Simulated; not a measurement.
# MgO: scans of the energy surface, part 2 of 2

The task, for MgO: map the energy of atom 2 (O) over a plane and see what random moves of the atoms cost.

DFT PBE, scalar-relativistic, plane waves, PAW.

## 13. Point rms move = 0.148 Å

The COD cell was measured well above room temperature, so it is larger than a cold one.

input.yaml

```yaml
crystal:
  lattice:
    - [4.2538458108, 0.0, 0.0]
    - [0.0, -4.2538458108, 0.0]
    - [0.0, 0.0, -4.2538458108]
  atoms:
    - { symbol: Mg, position: [-0.003453679, 0.0008881777, -0.0119495609] }
    - { symbol: Mg, position: [0.5141556961, 0.4966339269, 0.0221281617] }
    - { symbol: Mg, position: [0.515573123, 0.0142759598, 0.4700533644] }
    - { symbol: Mg, position: [-0.0316995403, 0.5164300957, 0.5454924775] }
    - { symbol: O, position: [0.5420014789, 0.0042337055, -0.006343986] }
    - { symbol: O, position: [0.008620528, 0.4866765495, -0.0008141842] }
    - { symbol: O, position: [-0.012626807, 0.0059994212, 0.4888726922] }
    - { symbol: O, position: [0.4674292005, 0.4748621637, 0.4925610353] }
basis:
  ecutwfc: 420
kpoints:
  mp_grid: { grid: [6, 6, 6] }
hamiltonian:
  xc: pbe
scf:
  occupations: { method: gaussian, width: 0.05 }
output:
  forces: true
  stress: true
  eigenvalues: true
  write_density: true
  write_potential: true
  elf: true
  volumetric_format: npy
```

Launch:

```sh
$ dft run input.yaml --threads 2 --pin off --max-ram 5120MiB --backend cpu --events-out ev --progress --plain --runs-dir out
```

The program printed:

```text
Warning: RAYON_NUM_THREADS=2 ignored (pool sized by the plan → 2); use --threads N
Engine: dft, x86_64-unknown-linux-gnu
Pseudopotentials: kind: paw
Pseudopotential: Mg, paw, valence charge 10, recommended cutoff 420 eV (normal), Mg.paw
Pseudopotential: O, paw, valence charge 6, recommended cutoff 420 eV (normal), O.paw
Functional definition: PBE
  parameter kappa = 0.804
  parameter beta = 0.06672455060314922
  exchange = pbe_x(kappa = kappa, mu = beta*pi^2/3)
  correlation = pbe_c(beta = beta)
Crystal: 8 atoms, lattice volume = 76.974 Å³
Basis set: ecut = 420 eV, 1503 PW (Γ), exchange–correlation on 60×60×60 points (8 copies of the dense FFT grid, shifted against one another)
Bands: 40, of which v1, the nominal top of the filled ones, is band 32 counted from 1 (31 counted from 0)
Symmetry: 1 space group operations
Space group: P1 (ITA 1), of the structure as read, at distance tolerance 4.3e-5 Å
k-points: 112 of 216 (time reversal used)
Non-local potential: Mg, projectors of the file, l = 0: 3, l = 1: 2, l = 2: 1
Non-local potential: O, projectors of the file, l = 0: 2, l = 1: 2, l = 2: 1
PAW form: soft (Blöchl's): semilocal exchange-correlation on the pseudo side does not see the compensation charge
PAW one-centre angular grid: Mg, 110 points (default); XC on 64 Gauss nodes
PAW one-centre angular grid: O, 110 points (default); XC on 64 Gauss nodes
Initial density: superposition of atomic densities (neutral atoms: chi_scale 0, normalization atom), corrected by the library's trained network
Initial wavefunctions: pseudopotential atomic-orbital guess
Functional: x = pbe(κ = 0.804, μ = 0.2195149727645171), c = pbe(β = 0.06672455060314922)
SCF iter   1: F=—  HF=-9975.726398 eV  |F-HF|=—  |Δ(HF+E_count)|=         —  Δρ=8.74e-4  dr2=4.22e-4  ethr=1.77e-3  ⟨swp⟩=6.3  Hψ=18675  notcnv=0  defer=28
preconditioner: auto → Resta (q_TF=auto, 2.646 Å⁻¹)  ε∞=3.4  [insulator: Δε(μ)=4.321 eV  Ē_g=15.444 eV  σ=0.050 eV  W_gap=1.00  n_scr=26 (ndim 8)  ℏωp=23.9 eV  f_vac=0.000  D(μ)=0.00/eV (n_scr^D=0)  ε∞_Penn≈3.4]
SCF iter   2: F=—  HF=-9975.725927 eV  |F-HF|=—  |Δ(HF+E_count)|=   4.71e-4  Δρ=5.07e-4  dr2=1.29e-4  ethr=6.60e-7  ⟨swp⟩=2.2  Hψ=9089  notcnv=0  defer=67
SCF iter   3: F=—  HF=-9975.726060 eV  |F-HF|=—  |Δ(HF+E_count)|=   1.33e-4  Δρ=2.29e-4  dr2=3.39e-5  ethr=2.01e-7  ⟨swp⟩=2.0  Hψ=5828  notcnv=0  defer=67
SCF iter   4: F=—  HF=-9975.725998 eV  |F-HF|=—  |Δ(HF+E_count)|=   6.18e-5  Δρ=5.24e-5  dr2=1.29e-6  ethr=5.30e-8  ⟨swp⟩=2.0  Hψ=7735  notcnv=0  defer=67
SCF iter   5: F=—  HF=-9975.725999 eV  |F-HF|=—  |Δ(HF+E_count)|=   2.30e-7  Δρ=2.03e-5  dr2=2.71e-7  ethr=2.02e-9  ⟨swp⟩=2.0  Hψ=7725  notcnv=0  defer=67
SCF iter   6: F=-9975.725999 eV  HF=-9975.725999 eV  |F-HF|=1.77e-8  |Δ(HF+E_count)|=   1.12e-7  Δρ=8.99e-6  dr2=4.81e-8  ethr=1.56e-10  ⟨swp⟩=11.4  Hψ=28369  notcnv=0
SCF 1 converged in 6 iterations: F = -9975.725999 eV  dr2 = 4.81e-8
SCF converged after 6 iterations
Free energy (F): -9975.725999 eV
Harris-Foulkes:  -9975.725999 eV  (|F-HF|=1.77e-8)
Internal energy: -9975.725999 eV  (E = F + TS)
E sigma→0 (E₀):  -9975.725999 eV
Fermi energy:    9.952111 eV
--- Per-component energies (eV) ---
  E_band       = -1194.600468
  E_kinetic    = 1021.597322
  E_local      = -6538.846175  (includes V_loc(G=0)·N_el)
  E_nonlocal   = 571.400766
  E_hartree    = 2270.161054
  E_xc         = -420.518387
  E_vxc        = -538.839124  (∫ρ·V_xc dr)
  E_paw        = -1800.193421  (= ΣΔE_a)
  E_vpaw       = -250.242523  (= ΣTr[D̂ρ^β])
  E_aug_tail   = 0.009880  (compensation charges beyond the density's cutoff)
  E_ewald      = -5079.337038
  E_smearing   = -0.000000  (= −TS)
  E_closure    = 0.000000  (closes the sum)
  Σ components = -9975.725999   (vs F -9975.725999, Δ=0.00e0)
--- Forces (eV/Å), atoms counted from 1 ---
  atom   1  Mg     1.18349634    -0.04537655    -0.40024694
  atom   2  Mg    -0.77446000    -0.05069529     0.73120719
  atom   3  Mg    -1.04142155     0.64713097    -0.92033645
  atom   4  Mg     1.06351275     0.58543020     1.84631933
  atom   5  O     -1.82268709     0.60806650     0.23648616
  atom   6  O     -0.27174801    -0.78174620    -0.52251922
  atom   7  O      0.59396651     0.51135484    -0.37633555
  atom   8  O      1.06927774    -1.47410413    -0.59451139
  max |Σ_I F_I| component: 6.33e-5 eV/Å
--- Stress (GPa, compression-positive) ---
        3.477973       0.074872      -0.329154
        0.074871       2.968731      -0.073282
       -0.329154      -0.073281       5.829320
  P = ⅓ Tr σ = 4.0920 GPa (40.920 kbar)
--- Band table (eV; the first three rows and the last of 112) ---
  k-point 0: bands = ["-64.6942", "-64.6493", "-64.5802", "-64.5679", "-31.4707", "-31.4634", "-31.4605", "-31.4207", "-31.4060", "-31.4046", "-31.3524", "-31.3475", "-31.3377", "-31.3296", "-31.3160", "-31.3102", "-9.3566", "-7.9304", "-7.8810", "-7.8286", "3.8242", "3.8548", "3.8986", "6.3912", "6.4303", "6.4401", "6.4631", "6.5280", "6.5484", "7.6971", "7.7515", "7.7901", "12.1141", "16.7583", "16.8310", "16.9251", "17.1577", "17.3556", "17.4490", "20.2837"]
  k-point 1: bands = ["-64.6942", "-64.6493", "-64.5801", "-64.5680", "-31.4693", "-31.4624", "-31.4595", "-31.4210", "-31.4068", "-31.4054", "-31.3513", "-31.3466", "-31.3380", "-31.3303", "-31.3186", "-31.3116", "-9.2608", "-7.9860", "-7.9089", "-7.8164", "3.9378", "3.9778", "4.0602", "6.0170", "6.1964", "6.4130", "6.4638", "6.5596", "6.6175", "7.2699", "7.6145", "7.6608", "12.7057", "16.7169", "17.0052", "17.1806", "17.3640", "17.6729", "18.0809", "20.2057"]
  k-point 2: bands = ["-64.6940", "-64.6494", "-64.5799", "-64.5683", "-31.4663", "-31.4603", "-31.4576", "-31.4219", "-31.4088", "-31.4067", "-31.3493", "-31.3438", "-31.3383", "-31.3321", "-31.3248", "-31.3145", "-8.9978", "-8.2545", "-7.8808", "-7.7900", "4.2896", "4.3463", "4.5099", "5.4433", "5.6078", "6.1867", "6.2533", "6.3192", "6.7624", "6.8109", "7.3794", "7.4152", "13.9538", "16.3223", "17.5642", "17.6613", "18.0079", "18.5746", "19.1763", "19.7515"]
  k-point 111: bands = ["-64.6938", "-64.6493", "-64.5799", "-64.5686", "-31.4796", "-31.4741", "-31.4699", "-31.4307", "-31.4026", "-31.4016", "-31.3550", "-31.3412", "-31.3337", "-31.3295", "-31.3142", "-31.3058", "-8.1759", "-8.1254", "-8.0712", "-8.0506", "3.2598", "3.3057", "3.3403", "3.3525", "7.0824", "7.0885", "7.1030", "7.1600", "7.1744", "7.2040", "7.2106", "7.2707", "15.2318", "15.3332", "15.5109", "15.5668", "19.5796", "19.7465", "19.8946", "20.1350"]
```

Run time: 12 s. Hardware: 2 threads of Oxide Virtual Turin-like (Zen 5), shared host; peak memory 0.53 GiB.

Density in a lattice plane of the grid's cell (edges 4.25 and 4.25 Å, at 0.001 of the third edge), which holds Mg and O.

Ten even steps from '0' (0.09 e/Å³) to '9' (30.66 e/Å³):
```
863000000001121100000136
321000000000111000000012
000000000000000000000000
000000000000000000000000
000000000000000000000000
000000000000000000000000
000000000000000000000000
100000000000000000000001
111000000012432000000011
221000000025874100000112
211000000025984100000012
110000000013542100000011
000000000000110000000000
000000000000000000000000
000000000000000000000000
000000000000000000000000
000000000000000000000000
110000000000111000000001
642000000001121100000024
973100000001222100000148
```
Columns run along the first of these edges and rows up along the second, over one cell in 24 and 20 even steps from the bottom left corner. Atoms in the plane (fractional): Mg at (1.00, 0.99), Mg at (0.52, 0.47), O at (0.54, 0.99), O at (0.99, 0.49).

ELF in the same plane.

Ten even steps from '0' (0.03) to '9' (0.83):
```
234410258998646899621343
444200158999989998510244
332000136899999997410023
100000024678999864200000
222211001345555431101222
777642100001111100124677
999874200000110000247899
999986300023443100379999
679997400244444311489986
258998400343224421489973
469997301343224421389975
899997300244334310379998
999985200023443100258999
998753100001111000135789
554421001112222221012345
100000013566777753100000
211000135799999986410011
443100147999999998510134
344310258998657899621343
124410258998424899621342
```
Columns run along the first of these edges and rows up along the second, over one cell in 24 and 20 even steps from the bottom left corner. Atoms in the plane (fractional): Mg at (1.00, 0.99), Mg at (0.52, 0.47), O at (0.54, 0.99), O at (0.99, 0.49).

Both are smooth fields of the valence electrons: close to the nuclei they are not physical.

The highest ELF values outside the cores: 0.84 in the shell around O, 0.7 Å from O.

## 14. rms move = 0.081 Å

input.yaml

```yaml
crystal:
  lattice:
    - [4.3837920743, 0.0131803082, -0.1125509398]
    - [-0.0131803082, -4.13351177, 0.0930215956]
    - [0.1125509398, 0.0930215956, -4.0958143976]
  atoms:
    - { symbol: Mg, position: [0.0062164189, 0.0141255036, -0.0183093769] }
    - { symbol: Mg, position: [0.50660093, 0.4993787799, 0.0015119026] }
    - { symbol: Mg, position: [0.4915151983, -0.0068390319, 0.4840521684] }
    - { symbol: Mg, position: [0.0032794372, 0.4946564171, 0.5167478622] }
    - { symbol: O, position: [0.500161622, -0.0170058924, -0.0106985648] }
    - { symbol: O, position: [-0.0059857688, 0.5134029904, 0.0152542808] }
    - { symbol: O, position: [-0.0126222682, 0.0153115817, 0.5084030768] }
    - { symbol: O, position: [0.5108344305, 0.4869696516, 0.503038651] }
basis:
  ecutwfc: 420
kpoints:
  mp_grid: { grid: [6, 6, 6] }
hamiltonian:
  xc: pbe
scf:
  occupations: { method: gaussian, width: 0.05 }
output:
  forces: true
  stress: true
  eigenvalues: true
```

Launch:

```sh
$ dft run input.yaml --threads 2 --pin off --max-ram 5120MiB --backend cpu --events-out ev --progress --plain --runs-dir out
```

The program printed, cut to the lines that bear on the results:

```text
Warning: RAYON_NUM_THREADS=2 ignored (pool sized by the plan → 2); use --threads N
[...]
[... 4 set-up lines as earlier in the session ...]
[...]
Crystal: 8 atoms, lattice volume = 74.127 Å³
Basis set: ecut = 420 eV, 1441 PW (Γ), exchange–correlation on 60×60×60 points (8 copies of the dense FFT grid, shifted against one another)
Bands: 40, of which v1, the nominal top of the filled ones, is band 32 counted from 1 (31 counted from 0)
[... 1 set-up line as earlier in the session ...]
Space group: P1 (ITA 1), of the structure as read, at distance tolerance 4.2e-5 Å
k-points: 112 of 216 (time reversal used)
[...]
SCF iter   6: F=-9975.944223 eV  HF=-9975.944223 eV  |F-HF|=2.48e-8  |Δ(HF+E_count)|=   1.13e-7  Δρ=8.53e-6  dr2=3.73e-8  ethr=1.56e-10  ⟨swp⟩=6.9  Hψ=18717  notcnv=0
[...]
SCF converged after 6 iterations
Free energy (F): -9975.944223 eV
[...]
E sigma→0 (E₀):  -9975.944223 eV
Fermi energy:    10.710117 eV
[...]
--- Forces (eV/Å), atoms counted from 1 ---
  atom   1  Mg    -0.28655270     0.42918505    -1.28512897
  atom   2  Mg    -0.01925884     0.31576772    -0.00351513
  atom   3  Mg     0.43721393     0.01673130    -0.42511229
  atom   4  Mg    -0.23780218    -0.65713667     0.59894754
  atom   5  O     -0.30963899    -0.85926915    -0.20607592
  atom   6  O      0.43214097     0.34077378     0.35834990
  atom   7  O      0.64953910     0.78729194     0.80694944
  atom   8  O     -0.66554314    -0.37334555     0.15553943
[...]
--- Stress (GPa, compression-positive) ---
       -0.634319      -1.487184       7.441703
       -1.487184      11.632147       6.984303
        7.441702       6.984303      14.289046
  P = ⅓ Tr σ = 8.4290 GPa (84.290 kbar)
--- Band table (eV; the first three rows and the last of 112) ---
[...]
```

It took 7.9 s on 2 threads of Oxide Virtual Turin-like (Zen 5), shared host; peak memory 0.5 GiB.

## 15. At rms move = 0.057 Å

input.yaml

```yaml
crystal:
  lattice:
    - [4.2510589589, 0.036556402, -0.0053034721]
    - [-0.036556402, -4.0952430352, 0.0209727806]
    - [0.0053034721, 0.0209727806, -3.9862718708]
  atoms:
    - { symbol: Mg, position: [0.0060038105, -0.00470656, 0.0056056403] }
    - { symbol: Mg, position: [0.5055279362, 0.4988746844, 0.0089974683] }
    - { symbol: Mg, position: [0.4928312526, 0.0037059728, 0.4956699746] }
    - { symbol: Mg, position: [-0.0071177343, 0.515307221, 0.51228325] }
    - { symbol: O, position: [0.5075887572, -0.0049315236, 0.0019418438] }
    - { symbol: O, position: [0.0099595571, 0.500680023, -0.011008126] }
    - { symbol: O, position: [-0.0138189835, 0.0015624463, 0.4901549268] }
    - { symbol: O, position: [0.4990254042, 0.4895077362, 0.4963550222] }
basis:
  ecutwfc: 420
kpoints:
  mp_grid: { grid: [6, 6, 6] }
hamiltonian:
  xc: pbe
scf:
  occupations: { method: gaussian, width: 0.05 }
output:
  forces: true
  stress: true
  eigenvalues: true
```

Launch:

```sh
$ dft run input.yaml --threads 2 --pin off --max-ram 5120MiB --backend cpu --events-out ev --progress --plain --runs-dir out
```

The program printed, cut to the lines that bear on the results:

```text
[...]
SCF converged after 6 iterations
Free energy (F): -9975.804255 eV
[...]
E sigma→0 (E₀):  -9975.804255 eV
Fermi energy:    11.848890 eV
[...]
--- Forces (eV/Å), atoms counted from 1 ---
  atom   1  Mg    -0.17701601    -0.45824039     0.69336195
  atom   2  Mg    -0.07366156     0.14790499     0.71831334
  atom   3  Mg     0.17300196     0.29985283    -0.43544515
  atom   4  Mg     0.16744746     0.84322576     1.15682818
  atom   5  O     -0.34658188    -0.07826379     0.38774878
  atom   6  O     -0.23830097     0.09500007    -1.15733116
  atom   7  O      0.58217337    -0.14023731    -0.82049081
  atom   8  O     -0.08704518    -0.70918489    -0.54293623
[...]
--- Stress (GPa, compression-positive) ---
       10.451022      -2.633311       0.378163
       -2.633311      21.158718       1.670375
        0.378163       1.670376      32.543128
  P = ⅓ Tr σ = 21.3843 GPa (213.843 kbar)
--- Band table (eV; the first three rows and the last of 112) ---
[...]
```

Wall time 7 s (2 threads of Oxide Virtual Turin-like (Zen 5), shared host); peak memory 0.49 GiB.

## 16. rms move = 0.415 Å

input.yaml

```yaml
crystal:
  lattice:
    - [4.044535622, -0.0203413844, 0.0515119352]
    - [0.0203413844, -4.0486691921, -0.0290653727]
    - [-0.0515119352, -0.0290653727, -4.4752378774]
  atoms:
    - { symbol: Mg, position: [-0.0557584098, 0.0454145806, 0.0055105654] }
    - { symbol: Mg, position: [0.5561391131, 0.4625074122, -0.0569392528] }
    - { symbol: Mg, position: [0.5101012682, -0.0029108587, 0.571500177] }
    - { symbol: Mg, position: [0.0025711788, 0.4951507141, 0.3969959936] }
    - { symbol: O, position: [0.5607950639, 0.0537567432, -0.1131727832] }
    - { symbol: O, position: [-0.0400169475, 0.4712423812, 0.1154006973] }
    - { symbol: O, position: [0.0327253237, 0.0254213429, 0.5342620998] }
    - { symbol: O, position: [0.4334434096, 0.4494176846, 0.5464425029] }
basis:
  ecutwfc: 420
kpoints:
  mp_grid: { grid: [6, 6, 6] }
hamiltonian:
  xc: pbe
scf:
  occupations: { method: gaussian, width: 0.05 }
output:
  forces: true
  stress: true
  eigenvalues: true
```

Launch:

```sh
$ dft run input.yaml --threads 2 --pin off --max-ram 5120MiB --backend cpu --events-out ev --progress --plain --runs-dir out
```

The program printed, cut to the lines that bear on the results:

```text
Warning: RAYON_NUM_THREADS=2 ignored (pool sized by the plan → 2); use --threads N
[...]
[... 4 set-up lines as earlier in the session ...]
[...]
Crystal: 8 atoms, lattice volume = 73.266 Å³
Basis set: ecut = 420 eV, 1439 PW (Γ), exchange–correlation on 60×60×60 points (8 copies of the dense FFT grid, shifted against one another)
Bands: 40, of which v1, the nominal top of the filled ones, is band 32 counted from 1 (31 counted from 0)
[... 2 set-up lines as earlier in the session ...]
k-points: 112 of 216 (time reversal used)
[...]
SCF iter   9: F=-9958.015768 eV  HF=-9958.015768 eV  |F-HF|=7.55e-9  |Δ(HF+E_count)|=   5.37e-8  Δρ=4.33e-6  dr2=1.32e-8  ethr=1.56e-10  ⟨swp⟩=8.4  Hψ=17064  notcnv=0
[...]
SCF converged after 9 iterations
Free energy (F): -9958.015768 eV
[...]
E sigma→0 (E₀):  -9958.015768 eV
Fermi energy:    10.486535 eV
[...]
--- Forces (eV/Å), atoms counted from 1 ---
  atom   1  Mg     8.57524128     3.67710566    -1.13189337
  atom   2  Mg    -3.76956747    -6.06420693    -1.35816633
  atom   3  Mg    -2.53333594     4.34610451    18.87855829
  atom   4  Mg     4.63255020    -4.06984424   -42.84540699
  atom   5  O     -4.42818512     4.25531651   -19.15364571
  atom   6  O     -2.81759846     0.12353880    41.29911204
  atom   7  O     -2.49447446     2.41494218     1.37775848
  atom   8  O      2.83541810    -4.68293409     2.93375146
[...]
--- Stress (GPa, compression-positive) ---
       55.038793       1.505324     -41.466932
        1.505330      52.668725      17.275270
      -41.467068      17.275390     197.368867
  P = ⅓ Tr σ = 101.6921 GPa (1016.921 kbar)
--- Band table (eV; the first three rows and the last of 112) ---
[...]
```

It took 12 s on 2 threads of Oxide Virtual Turin-like (Zen 5), shared host; peak memory 0.51 GiB.

## 17. The scan collected

Collected from the runs (energy zero: the undisturbed cell):

```tsv
rms move (Å)	ΔE (meV/atom)	largest force (eV/Å)	shortest distance (Å)	pressure (GPa)	gap on the mesh (eV)
0.000	0.0	0.00	2.13	0.0	4.46
0.057	94.0	1.44	1.90	21.4	5.35
0.081	76.5	1.38	1.95	8.4	4.43
0.148	103.7	2.21	1.93	4.1	4.32
0.415	2317.5	43.29	1.27	101.7	3.25
0.483	1126.2	6.47	1.76	8.8	0.73
```

## 18. Outcome

This closing draws on all 2 parts.

| quantity | value |
| --- | --- |
| highest point (one atom moved over a plane) | 0.201 eV/cell at (p, q) = (-0.200, -0.200) |
| lowest point away from the origin (one atom moved over a plane) | 0.024 eV/cell at (-0.100, 0.000) |
| costliest cell (random displacements) | 2317.5 meV/atom at an rms move of 0.415 Å |

What this shows: One atom moved over a plane: the undisturbed cell is the lowest computed point. The gap on the mesh runs from 4.43 to 4.46 eV over the map. Random displacements: the cost runs from 76.5 to 2317.5 meV/atom. Energy over the square of the rms move lies between 4.7 and 28.8 eV/Å² per atom; a harmonic solid under isotropic random moves would keep it roughly constant, while strain and close contacts change it. The gap on the mesh stays between 0.73 and 5.35 eV. Where forces pass 15 eV/Å atoms stand far too close, the PAW spheres overlap strongly and those numbers are rough.
